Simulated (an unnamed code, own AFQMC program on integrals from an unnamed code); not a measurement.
# The fluorine atom (doublet): AFQMC on the coupled-cluster ladder, aug-cc-pVDZ

How near does AFQMC come to the top of the ladder for the fluorine atom (doublet)?

The runs use the unnamed code, Gaussian basis, and an in-house AFQMC program on its integrals; all values are calculated; aug-cc-pVDZ, frozen cores.

The runs, in order: Full CI; PBE (unrestricted); r2SCAN (unrestricted); PBE0 (unrestricted); B3LYP (unrestricted); wB97M-V (unrestricted); B2PLYP (unrestricted); CCSD(T) on UHF; Full CI; Full CI (quartet); CCSDT(Q) on UHF; CCSDTQ on UHF; Phaseless AFQMC, CISD trial on UHF; Phaseless AFQMC, single-determinant trial on UHF; Free-projection AFQMC, CISD trial on UHF.

### Step 1. The atom

A free atom, in its lowest state of this spin that the program finds.

1 atom, charge 0, spin multiplicity 2.

### Step 2. Full CI

Input file in.yaml:

```yaml
crystal:
  periodic: [false, false, false]
  atoms:
    - {symbol: F, position_ang: [0.000000, 0.000000, 0.000000]}
basis:
  gaussian: {orbitals: aug-cc-pVDZ}
magnetization: {spin_polarized: false, initial_magnetization: 1}
correlation: {method: fci, electrons: outside_noble_gas}
```

Command:

```sh
dft run in.yaml --threads 1 --pin off --events-out ev --progress --plain --max-ram 24576MiB --backend cuda --devices 0, --max-vram 18GiB
```

Log:

```text
Functional definition: HF
  name "HF"
  cite "Fock, Z. Phys. 61, 126 (1930) doi:10.1007/BF01340294"
  parent pbe
  exchange = exact_x
  correlation = 0
183 factors; integrals over basis functions are off by at most 5.4e-8 eV
mean field evaluation 1: about -2704.0665 eV, gradient 6.0e0 eV
mean field evaluation 2: about -2704.0665 eV, gradient 6.0e0 eV
mean field evaluation 4: about -2704.1873 eV, gradient 5.0e-1 eV
mean field evaluation 8: about -2704.1878 eV, gradient 8.9e-5 eV
mean field evaluation 16: about -2704.1878 eV, gradient 1.1e-6 eV
mean field -2704.18780420 eV, -99.3770688400 hartree, gradient 2.5e-6 eV, S^2 0.750000; 3 other end points of the search recorded, 0 dependent functions left out
mean field evaluation 32: about -2704.2776 eV, gradient 2.4e0 eV
1 core orbitals not correlated: weight in the atoms' cores, before any rotation towards them, 1.000 or more for the frozen orbitals, at most 0.000 for the correlated occupied ones
reference -2704.18780420 eV, -99.3770688400 hartree; 4, 3 occupied and 18, 19 virtual orbitals, 183 factors
state -2708.90210586 eV, -99.5503162306 hartree
Total energy: -2708.90210586 eV, -99.5503162306 hartree
```

Wall time 7 s (1 × NVIDIA H100 80GB HBM3 with 1 thread of AMD EPYC 7R13 (Zen 3), shared host).

From the report: 1,408,157 determinants, symmetry B2u.

### Step 3. PBE (unrestricted)

Input file in.yaml:

```yaml
crystal:
  periodic: [false, false, false]
  atoms:
    - {symbol: F, position_ang: [0.000000, 0.000000, 0.000000]}
basis:
  gaussian: {orbitals: aug-cc-pVDZ}
magnetization: {spin_polarized: true, initial_magnetization: 1}
hamiltonian: {xc: {name: PBE}}
output: {orbitals: {seedname: orbitals}}
```

Command:

```sh
dft run in.yaml --threads 1 --pin off --events-out ev --progress --plain --max-ram 8192MiB --backend cpu
```

Log:

```text
Functional definition: PBE
  name "PBE"
  cite "Perdew, Burke & Ernzerhof, Phys. Rev. Lett. 77, 3865 (1996) doi:10.1103/PhysRevLett.77.3865"
  parent pbe
  parameter kappa = 0.804
  parameter beta = 0.06672455060314922
  exchange = pbe_x(kappa = kappa, mu = beta*pi^2/3)
  correlation = pbe_c(beta = beta)
154 factors; their error is unknown
mean field evaluation 1: about -2711.2314 eV, gradient 5.7e0 eV
mean field evaluation 2: about -2711.2505 eV, gradient 5.0e0 eV
mean field evaluation 4: about -2711.3287 eV, gradient 8.8e-3 eV
mean field evaluation 8: about -2711.3222 eV, gradient 7.5e-5 eV
mean field evaluation 16: about -2711.3234 eV, gradient 5.5e-4 eV
mean field -2711.32220559 eV, -99.6392532554 hartree, gradient 5.8e-5 eV, S^2 0.751260; 2 other end points of the search recorded, 0 dependent functions left out
reference -2711.32223345 eV, -99.6392542790 hartree; 5, 4 occupied and 18, 19 virtual orbitals, 154 factors
Total energy: -2711.32223345 eV, -99.6392542790 hartree
```

Run time: 0.3 s. Hardware: 1 thread of AMD EPYC 7R13 (Zen 3), shared host.

From the report: ⟨S²⟩ of the determinant 0.751 (pure doublet: 0.75).

### Step 4. r2SCAN (unrestricted)

in.yaml: that of step 3 with these lines changed.

```diff
@@ -7,3 +7,2 @@
 magnetization: {spin_polarized: true, initial_magnetization: 1}
-hamiltonian: {xc: {name: PBE}}
-output: {orbitals: {seedname: orbitals}}
+hamiltonian: {xc: {name: r2SCAN}}
```

Launched as before.

Log:

```text
Functional definition: r2SCAN
  name "r2SCAN"
  cite "Furness, Kaplan, Ning, Perdew & Sun, J. Phys. Chem. Lett. 11, 8208 (2020) doi:10.1021/acs.jpclett.0c02405"
  cite "Furness, Kaplan, Ning, Perdew & Sun, J. Phys. Chem. Lett. 11, 9248 (2020) doi:10.1021/acs.jpclett.0c03077"
  parent r2scan
  parameter k0 = 0.174
  parameter k1 = 0.065
  parameter a1 = 4.9479
  exchange = r2scan_x(k0 = k0, k1 = k1, a1 = a1)
  correlation = r2scan_c
154 factors; their error is unknown
mean field evaluation 1: about -2712.7740 eV, gradient 6.2e0 eV
mean field evaluation 2: about -2712.8376 eV, gradient 3.9e0 eV
mean field evaluation 4: about -2712.8838 eV, gradient 1.2e-2 eV
mean field evaluation 8: about -2712.8784 eV, gradient 4.0e-4 eV
mean field -2712.87836072 eV, -99.6964409015 hartree, gradient 3.2e-5 eV, S^2 0.752231; 0 other end points of the search recorded, 0 dependent functions left out
reference -2712.87837183 eV, -99.6964413098 hartree; 5, 4 occupied and 18, 19 virtual orbitals, 154 factors
Total energy: -2712.87837183 eV, -99.6964413098 hartree
```

Wall time 0.43 s (1 thread of AMD EPYC 7R13 (Zen 3), shared host).

From the report: ⟨S²⟩ of the determinant 0.752 (pure doublet: 0.75).

### Step 5. PBE0 (unrestricted)

in.yaml: that of step 4 with these lines changed.

```diff
@@ -7,2 +7,3 @@
 magnetization: {spin_polarized: true, initial_magnetization: 1}
-hamiltonian: {xc: {name: r2SCAN}}
+hamiltonian: {xc: {name: PBE0}}
+output: {orbitals: {seedname: orbitals}}
```

Launched as before.

Log:

```text
Functional definition: PBE0
  name "PBE0"
  cite "Adamo & Barone, J. Chem. Phys. 110, 6158 (1999) doi:10.1063/1.478522"
  cite "Perdew, Burke & Ernzerhof, Phys. Rev. Lett. 77, 3865 (1996) doi:10.1103/PhysRevLett.77.3865"
  parent pbe
  parameter a = 0.25
  parameter kappa = 0.804
  parameter beta = 0.06672455060314922
  exchange = (1 - a)*pbe_x(kappa = kappa, mu = beta*pi^2/3) + a*exact_x
  correlation = pbe_c(beta = beta)
154 factors; their error is unknown
mean field evaluation 1: about -2711.4190 eV, gradient 4.9e0 eV
mean field evaluation 2: about -2711.4788 eV, gradient 1.8e0 eV
mean field evaluation 4: about -2711.4890 eV, gradient 3.0e-2 eV
mean field evaluation 8: about -2711.5166 eV, gradient 1.0e-3 eV
mean field -2711.51662826 eV, -99.6463981567 hartree, gradient 2.3e-6 eV, S^2 0.751621; 0 other end points of the search recorded, 0 dependent functions left out
reference -2711.51665025 eV, -99.6463989648 hartree; 5, 4 occupied and 18, 19 virtual orbitals, 154 factors
Total energy: -2711.51665025 eV, -99.6463989648 hartree
```

Wall time 0.18 s (1 thread of AMD EPYC 7R13 (Zen 3), shared host).

From the report: ⟨S²⟩ of the determinant 0.752 (pure doublet: 0.75).

### Step 6. B3LYP (unrestricted)

in.yaml: that of step 5 with these lines changed.

```diff
@@ -7,3 +7,2 @@
 magnetization: {spin_polarized: true, initial_magnetization: 1}
-hamiltonian: {xc: {name: PBE0}}
-output: {orbitals: {seedname: orbitals}}
+hamiltonian: {xc: {name: B3LYP}}
```

Launched as before.

Log:

```text
Functional definition: B3LYP
  name "B3LYP"
  cite "Stephens, Devlin, Chabalowski & Frisch, J. Phys. Chem. 98, 11623 (1994) doi:10.1021/j100096a001"
  cite "Becke, Phys. Rev. A 38, 3098 (1988) doi:10.1103/PhysRevA.38.3098"
  cite "Lee, Yang & Parr, Phys. Rev. B 37, 785 (1988) doi:10.1103/PhysRevB.37.785"
  cite "Vosko, Wilk & Nusair, Can. J. Phys. 58, 1200 (1980) doi:10.1139/p80-159"
  parameter a0 = 0.2
  parameter ax = 0.72
  parameter ac = 0.81
  exchange = (1 - a0 - ax)*slater_x + ax*b88_x + a0*exact_x
  correlation = (1 - ac)*vwn_rpa_c + ac*lyp_c
154 factors; their error is unknown
mean field evaluation 1: about -2713.9597 eV, gradient 4.9e0 eV
mean field evaluation 2: about -2714.0076 eV, gradient 2.6e0 eV
mean field evaluation 4: about -2714.0288 eV, gradient 2.4e-2 eV
mean field evaluation 8: about -2714.0497 eV, gradient 6.5e-4 eV
mean field -2714.04970826 eV, -99.7394871295 hartree, gradient 4.1e-5 eV, S^2 0.751512; 0 other end points of the search recorded, 0 dependent functions left out
reference -2714.04986583 eV, -99.7394929201 hartree; 5, 4 occupied and 18, 19 virtual orbitals, 154 factors
Total energy: -2714.04986583 eV, -99.7394929201 hartree
```

Run time: 0.27 s. Hardware: 1 thread of AMD EPYC 7R13 (Zen 3), shared host.

From the report: ⟨S²⟩ of the determinant 0.752 (pure doublet: 0.75).

### Step 7. wB97M-V (unrestricted)

in.yaml: that of step 6 with these lines changed.

```diff
@@ -7,2 +7,3 @@
 magnetization: {spin_polarized: true, initial_magnetization: 1}
-hamiltonian: {xc: {name: B3LYP}}
+hamiltonian: {xc: {name: wB97M-V}}
+output: {orbitals: {seedname: orbitals}}
```

Same command.

Log:

```text
Functional definition: wB97M-V
  name "wB97M-V"
  cite "Mardirossian & Head-Gordon, J. Chem. Phys. 144, 214110 (2016) doi:10.1063/1.4952647"
  cite "Becke, J. Chem. Phys. 107, 8554 (1997) doi:10.1063/1.475007"
  cite "Vydrov & Van Voorhis, J. Chem. Phys. 133, 244103 (2010) doi:10.1063/1.3521275"
  # Of w^i u^j: cxij and so on, Table III.
  parameter omega = 0.3/bohr
  parameter cx = 0.15
  parameter cx01 = 1.007
  parameter cx10 = 0.259
  parameter css00 = 0.443
  parameter css04 = -1.437
  parameter css10 = -4.535
  parameter css20 = -3.390
  parameter css43 = 4.278
  parameter cos00 = 1.000
  parameter cos10 = 1.358
  parameter cos20 = 2.924
  parameter cos21 = -8.812
  parameter cos60 = -1.390
  parameter cos61 = 9.142
  parameter b = 6.0
  parameter c = 0.01
  gx(w, u) = 1 - cx + cx01*u + cx10*w
  gss(w, u) = css00 + css04*u^4 + css10*w + css20*w^2 + css43*w^4*u^3
  gos(w, u) = cos00 + cos10*w + (cos20 + cos21*u)*w^2 + (cos60 + cos61*u)*w^6
  exchange = spin_sum(e_x_unif_sr(omega)*gx(b97_w, b97_u_x)) + cx*exact_x_sr(omega) + exact_x_lr(omega)
  correlation = spin_sum(e_c_pw_mod_same_spin*gss(b97_w, b97_u_same))
      + integral(e_c_pw_mod_opposite_spin*gos(b97_w_opposite, b97_u_opposite)) + vv10(b, c)
154 factors; their error is unknown
31 factors; integrals over basis functions are off by at most 1.3e-4 eV
mean field evaluation 1: about -2713.3392 eV, gradient 3.9e0 eV
mean field evaluation 2: about -2713.3810 eV, gradient 6.5e-1 eV
mean field evaluation 4: about -2713.3831 eV, gradient 4.7e-2 eV
mean field evaluation 8: about -2713.3968 eV, gradient 8.3e-4 eV
mean field -2713.39681790 eV, -99.7154938516 hartree, gradient 1.0e-5 eV, S^2 0.751746; 0 other end points of the search recorded, 0 dependent functions left out
reference -2713.39685068 eV, -99.7154950560 hartree; 5, 4 occupied and 18, 19 virtual orbitals, 154 factors
Total energy: -2713.39685068 eV, -99.7154950560 hartree
```

Wall time 0.52 s (1 thread of AMD EPYC 7R13 (Zen 3), shared host).

From the report: ⟨S²⟩ of the determinant 0.752 (pure doublet: 0.75).

### Step 8. B2PLYP (unrestricted)

in.yaml: that of step 7 with these lines changed.

```diff
@@ -7,3 +7,3 @@
 magnetization: {spin_polarized: true, initial_magnetization: 1}
-hamiltonian: {xc: {name: wB97M-V}}
-output: {orbitals: {seedname: orbitals}}
+hamiltonian: {xc: {name: B2PLYP}}
+correlation: {electrons: outside_noble_gas}
```

Launched as before.

Log:

```text
Functional definition: B2PLYP
  name "B2PLYP"
  cite "Grimme, J. Chem. Phys. 124, 034108 (2006) doi:10.1063/1.2148954"
  cite "Becke, Phys. Rev. A 38, 3098 (1988) doi:10.1103/PhysRevA.38.3098"
  cite "Lee, Yang & Parr, Phys. Rev. B 37, 785 (1988) doi:10.1103/PhysRevB.37.785"
  parameter a = 0.53
  parameter c = 0.27
  exchange = (1 - a)*b88_x + a*exact_x
  correlation = (1 - c)*lyp_c + c*(mp2_os + mp2_ss)
122 factors; integrals over basis functions are off by at most 1.6e-4 eV
mean field evaluation 1: about -2710.9079 eV, gradient 5.0e0 eV
mean field evaluation 2: about -2710.9081 eV, gradient 5.0e0 eV
mean field evaluation 4: about -2710.9847 eV, gradient 3.5e-1 eV
mean field evaluation 8: about -2710.9852 eV, gradient 1.9e-3 eV
mean field -2710.98517323 eV, -99.6268675446 hartree, gradient 7.3e-6 eV, S^2 0.752217; 0 other end points of the search recorded, 0 dependent functions left out
1 core orbitals not correlated: weight in the atoms' cores, before any rotation towards them, 1.000 or more for the frozen orbitals, at most 0.000 for the correlated occupied ones
reference -2710.98527198 eV, -99.6268711733 hartree; 4, 3 occupied and 18, 19 virtual orbitals, 122 factors
second order -4.91481710 eV of doubles, -0.00000000 eV of singles
Total energy: -2712.31227259 eV, -99.6756375465 hartree
```

It took 0.24 s on 1 thread of AMD EPYC 7R13 (Zen 3), shared host.

From the report: ⟨S²⟩ of the determinant 0.752 (pure doublet: 0.75).

### Step 9. CCSD(T) on UHF

Input file in.yaml:

```yaml
crystal:
  periodic: [false, false, false]
  atoms:
    - {symbol: F, position_ang: [0.000000, 0.000000, 0.000000]}
basis:
  gaussian: {orbitals: aug-cc-pVDZ}
magnetization: {spin_polarized: true, initial_magnetization: 1}
correlation: {method: ccsd_t, electrons: outside_noble_gas, hamiltonian_folder: ham}
```

Command:

```sh
dft run in.yaml --threads 1 --pin off --events-out ev --progress --plain --max-ram 24576MiB --backend cuda --devices 0, --max-vram 18GiB
```

Log:

```text
Functional definition: HF
  name "HF"
  cite "Fock, Z. Phys. 61, 126 (1930) doi:10.1007/BF01340294"
  parent pbe
  exchange = exact_x
  correlation = 0
122 factors; integrals over basis functions are off by at most 1.6e-4 eV
mean field evaluation 1: about -2704.1152 eV, gradient 7.3e0 eV
mean field evaluation 2: about -2704.1156 eV, gradient 7.3e0 eV
mean field evaluation 4: about -2704.2942 eV, gradient 7.5e-1 eV
mean field evaluation 8: about -2704.2973 eV, gradient 1.7e-5 eV
mean field evaluation 16: about -2704.2969 eV, gradient 1.9e-1 eV
mean field evaluation 32: about -2704.2973 eV, gradient 2.7e-6 eV
mean field evaluation 64: about -2704.2973 eV, gradient 1.4e-3 eV
mean field -2704.29727377 eV, -99.3810917727 hartree, gradient 7.6e-7 eV, S^2 0.753642; 4 other end points of the search recorded, 0 dependent functions left out
1 core orbitals not correlated: weight in the atoms' cores, before any rotation towards them, 1.000 or more for the frozen orbitals, at most 0.000 for the correlated occupied ones
reference -2704.29727377 eV, -99.3810917727 hartree; 4, 3 occupied and 18, 19 virtual orbitals, 122 factors
second order -4.20703957 eV of doubles, -0.00000000 eV of singles
cycle   1  -4.44250213 eV  change   -2.4e-1 eV  update   3.5e-2
cycle   2  -4.51578909 eV  change   -7.3e-2 eV  update   9.2e-3
cycle   3  -4.53505820 eV  change   -1.9e-2 eV  update   4.9e-3
cycle   4  -4.53453166 eV  change    5.3e-4 eV  update   1.6e-3
cycle   5  -4.53450627 eV  change    2.5e-5 eV  update   5.9e-4
cycle   6  -4.53491937 eV  change   -4.1e-4 eV  update   1.6e-4
cycle   7  -4.53493807 eV  change   -1.9e-5 eV  update   3.6e-5
cycle   8  -4.53493147 eV  change    6.6e-6 eV  update   9.5e-6
cycle   9  -4.53492948 eV  change    2.0e-6 eV  update   3.1e-6
perturbative correction -0.06314498 eV, -0.0023205352 hartree
Total energy: -2708.89534823 eV, -99.5500678924 hartree
```

Run time: 7 s. Hardware: 1 × NVIDIA H100 80GB HBM3 with 1 thread of AMD EPYC 7R13 (Zen 3), shared host.

From the report: ⟨S²⟩ of the determinant 0.754 (pure doublet: 0.75); correlation -4.5981 eV; T1 0.010; largest double amplitude 0.04.

This run also writes the integrals to the folder ham.

### Step 10. Full CI

Input file in.yaml:

```yaml
hamiltonian:
  integrals:
    folder: ../ham
correlation: {method: fci}
```

The command is unchanged.

Log:

```text
Functional definition: HF
  name "HF"
  cite "Fock, Z. Phys. 61, 126 (1930) doi:10.1007/BF01340294"
  parent pbe
  exchange = exact_x
  correlation = 0
reference -2704.29727377 eV, -99.3810917727 hartree; 4, 3 occupied and 18, 19 virtual orbitals, 122 factors
state -2708.90307374 eV, -99.5503517994 hartree
Total energy: -2708.90307374 eV, -99.5503517994 hartree
```

It took 5.5 s on 1 × NVIDIA H100 80GB HBM3 with 1 thread of AMD EPYC 7R13 (Zen 3), shared host.

From the report: 1,408,157 determinants.

### Step 11. Full CI (quartet)

Input file in.yaml:

```yaml
crystal:
  periodic: [false, false, false]
  atoms:
    - {symbol: F, position_ang: [0.000000, 0.000000, 0.000000]}
basis:
  gaussian: {orbitals: aug-cc-pVDZ}
magnetization: {spin_polarized: false, initial_magnetization: 3}
correlation: {method: fci, electrons: outside_noble_gas}
```

The command is unchanged.

Log:

```text
Functional definition: HF
  name "HF"
  cite "Fock, Z. Phys. 61, 126 (1930) doi:10.1007/BF01340294"
  parent pbe
  exchange = exact_x
  correlation = 0
183 factors; integrals over basis functions are off by at most 5.4e-8 eV
mean field evaluation 1: about -2688.1356 eV, gradient 3.7e1 eV
mean field evaluation 2: about -2688.1435 eV, gradient 3.7e1 eV
mean field evaluation 4: about -2691.3281 eV, gradient 7.7e-1 eV
mean field evaluation 8: about -2691.3327 eV, gradient 3.5e-4 eV
mean field evaluation 16: about -2691.3327 eV, gradient 4.9e-7 eV
mean field evaluation 32: about -2691.3327 eV, gradient 3.7e-4 eV
mean field -2691.33272295 eV, -98.9046533178 hartree, gradient 1.2e-6 eV, S^2 3.750000; 5 other end points of the search recorded, 0 dependent functions left out
mean field evaluation 64: about -2691.4481 eV, gradient 2.3e0 eV
1 core orbitals not correlated: weight in the atoms' cores, before any rotation towards them, 1.000 or more for the frozen orbitals, at most 0.000 for the correlated occupied ones
reference -2691.33272295 eV, -98.9046533178 hartree; 5, 2 occupied and 17, 20 virtual orbitals, 183 factors
state -2695.06416243 eV, -99.0417811891 hartree
Total energy: -2695.06416243 eV, -99.0417811891 hartree
```

It took 5.5 s on 1 × NVIDIA H100 80GB HBM3 with 1 thread of AMD EPYC 7R13 (Zen 3), shared host.

From the report: 760,896 determinants, symmetry B3g.

### Step 12. CCSDT(Q) on UHF

Input file in.yaml:

```yaml
crystal:
  periodic: [false, false, false]
  atoms:
    - {symbol: F, position_ang: [0.000000, 0.000000, 0.000000]}
basis:
  gaussian: {orbitals: aug-cc-pVDZ}
magnetization: {spin_polarized: true, initial_magnetization: 1}
correlation: {method: ccsdt_q, electrons: outside_noble_gas}
```

The command is unchanged.

Log:

```text
Functional definition: HF
  name "HF"
  cite "Fock, Z. Phys. 61, 126 (1930) doi:10.1007/BF01340294"
  parent pbe
  exchange = exact_x
  correlation = 0
183 factors; integrals over basis functions are off by at most 5.4e-8 eV
mean field evaluation 1: about -2704.1152 eV, gradient 7.3e0 eV
mean field evaluation 2: about -2704.1156 eV, gradient 7.3e0 eV
mean field evaluation 4: about -2704.2942 eV, gradient 7.5e-1 eV
mean field evaluation 8: about -2704.2973 eV, gradient 1.7e-5 eV
mean field evaluation 16: about -2704.2969 eV, gradient 1.9e-1 eV
mean field evaluation 32: about -2704.2973 eV, gradient 2.7e-6 eV
mean field evaluation 64: about -2704.2973 eV, gradient 1.4e-3 eV
mean field -2704.29727431 eV, -99.3810917925 hartree, gradient 7.6e-7 eV, S^2 0.753642; 4 other end points of the search recorded, 0 dependent functions left out
1 core orbitals not correlated: weight in the atoms' cores, before any rotation towards them, 1.000 or more for the frozen orbitals, at most 0.000 for the correlated occupied ones
reference -2704.29727431 eV, -99.3810917925 hartree; 4, 3 occupied and 18, 19 virtual orbitals, 183 factors
second order -4.20707817 eV of doubles, -0.00000000 eV of singles
cycle   1  -4.44254297 eV  change   -2.4e-1 eV  update   3.9e-2
cycle   2  -4.55125121 eV  change   -1.1e-1 eV  update   1.4e-2
cycle   3  -4.60645104 eV  change   -5.5e-2 eV  update   6.9e-3
cycle   4  -4.60489717 eV  change    1.6e-3 eV  update   2.5e-3
cycle   5  -4.60173074 eV  change    3.2e-3 eV  update   1.4e-3
cycle   6  -4.60401692 eV  change   -2.3e-3 eV  update   5.8e-4
cycle   7  -4.60414759 eV  change   -1.3e-4 eV  update   1.9e-4
cycle   8  -4.60405495 eV  change    9.3e-5 eV  update   5.6e-5
cycle   9  -4.60405154 eV  change    3.4e-6 eV  update   1.8e-5
cycle  10  -4.60404421 eV  change    7.3e-6 eV  update   7.0e-6
cycle  11  -4.60405056 eV  change   -6.4e-6 eV  update   2.7e-6
cycle  12  -4.60405182 eV  change   -1.3e-6 eV  update   9.3e-7
cycle  13  -4.60405183 eV  change   -1.5e-8 eV  update   3.3e-7
perturbative correction -0.00177763 eV, -0.0000653267 hartree
Total energy: -2708.90310378 eV, -99.5503529033 hartree
```

Run time: 3.1 s. Hardware: 1 × NVIDIA H100 80GB HBM3 with 1 thread of AMD EPYC 7R13 (Zen 3), shared host.

From the report: ⟨S²⟩ of the determinant 0.754 (pure doublet: 0.75); correlation -4.6058 eV; T1 0.009; largest double amplitude 0.04.

(Continued in part 2 of 2.)
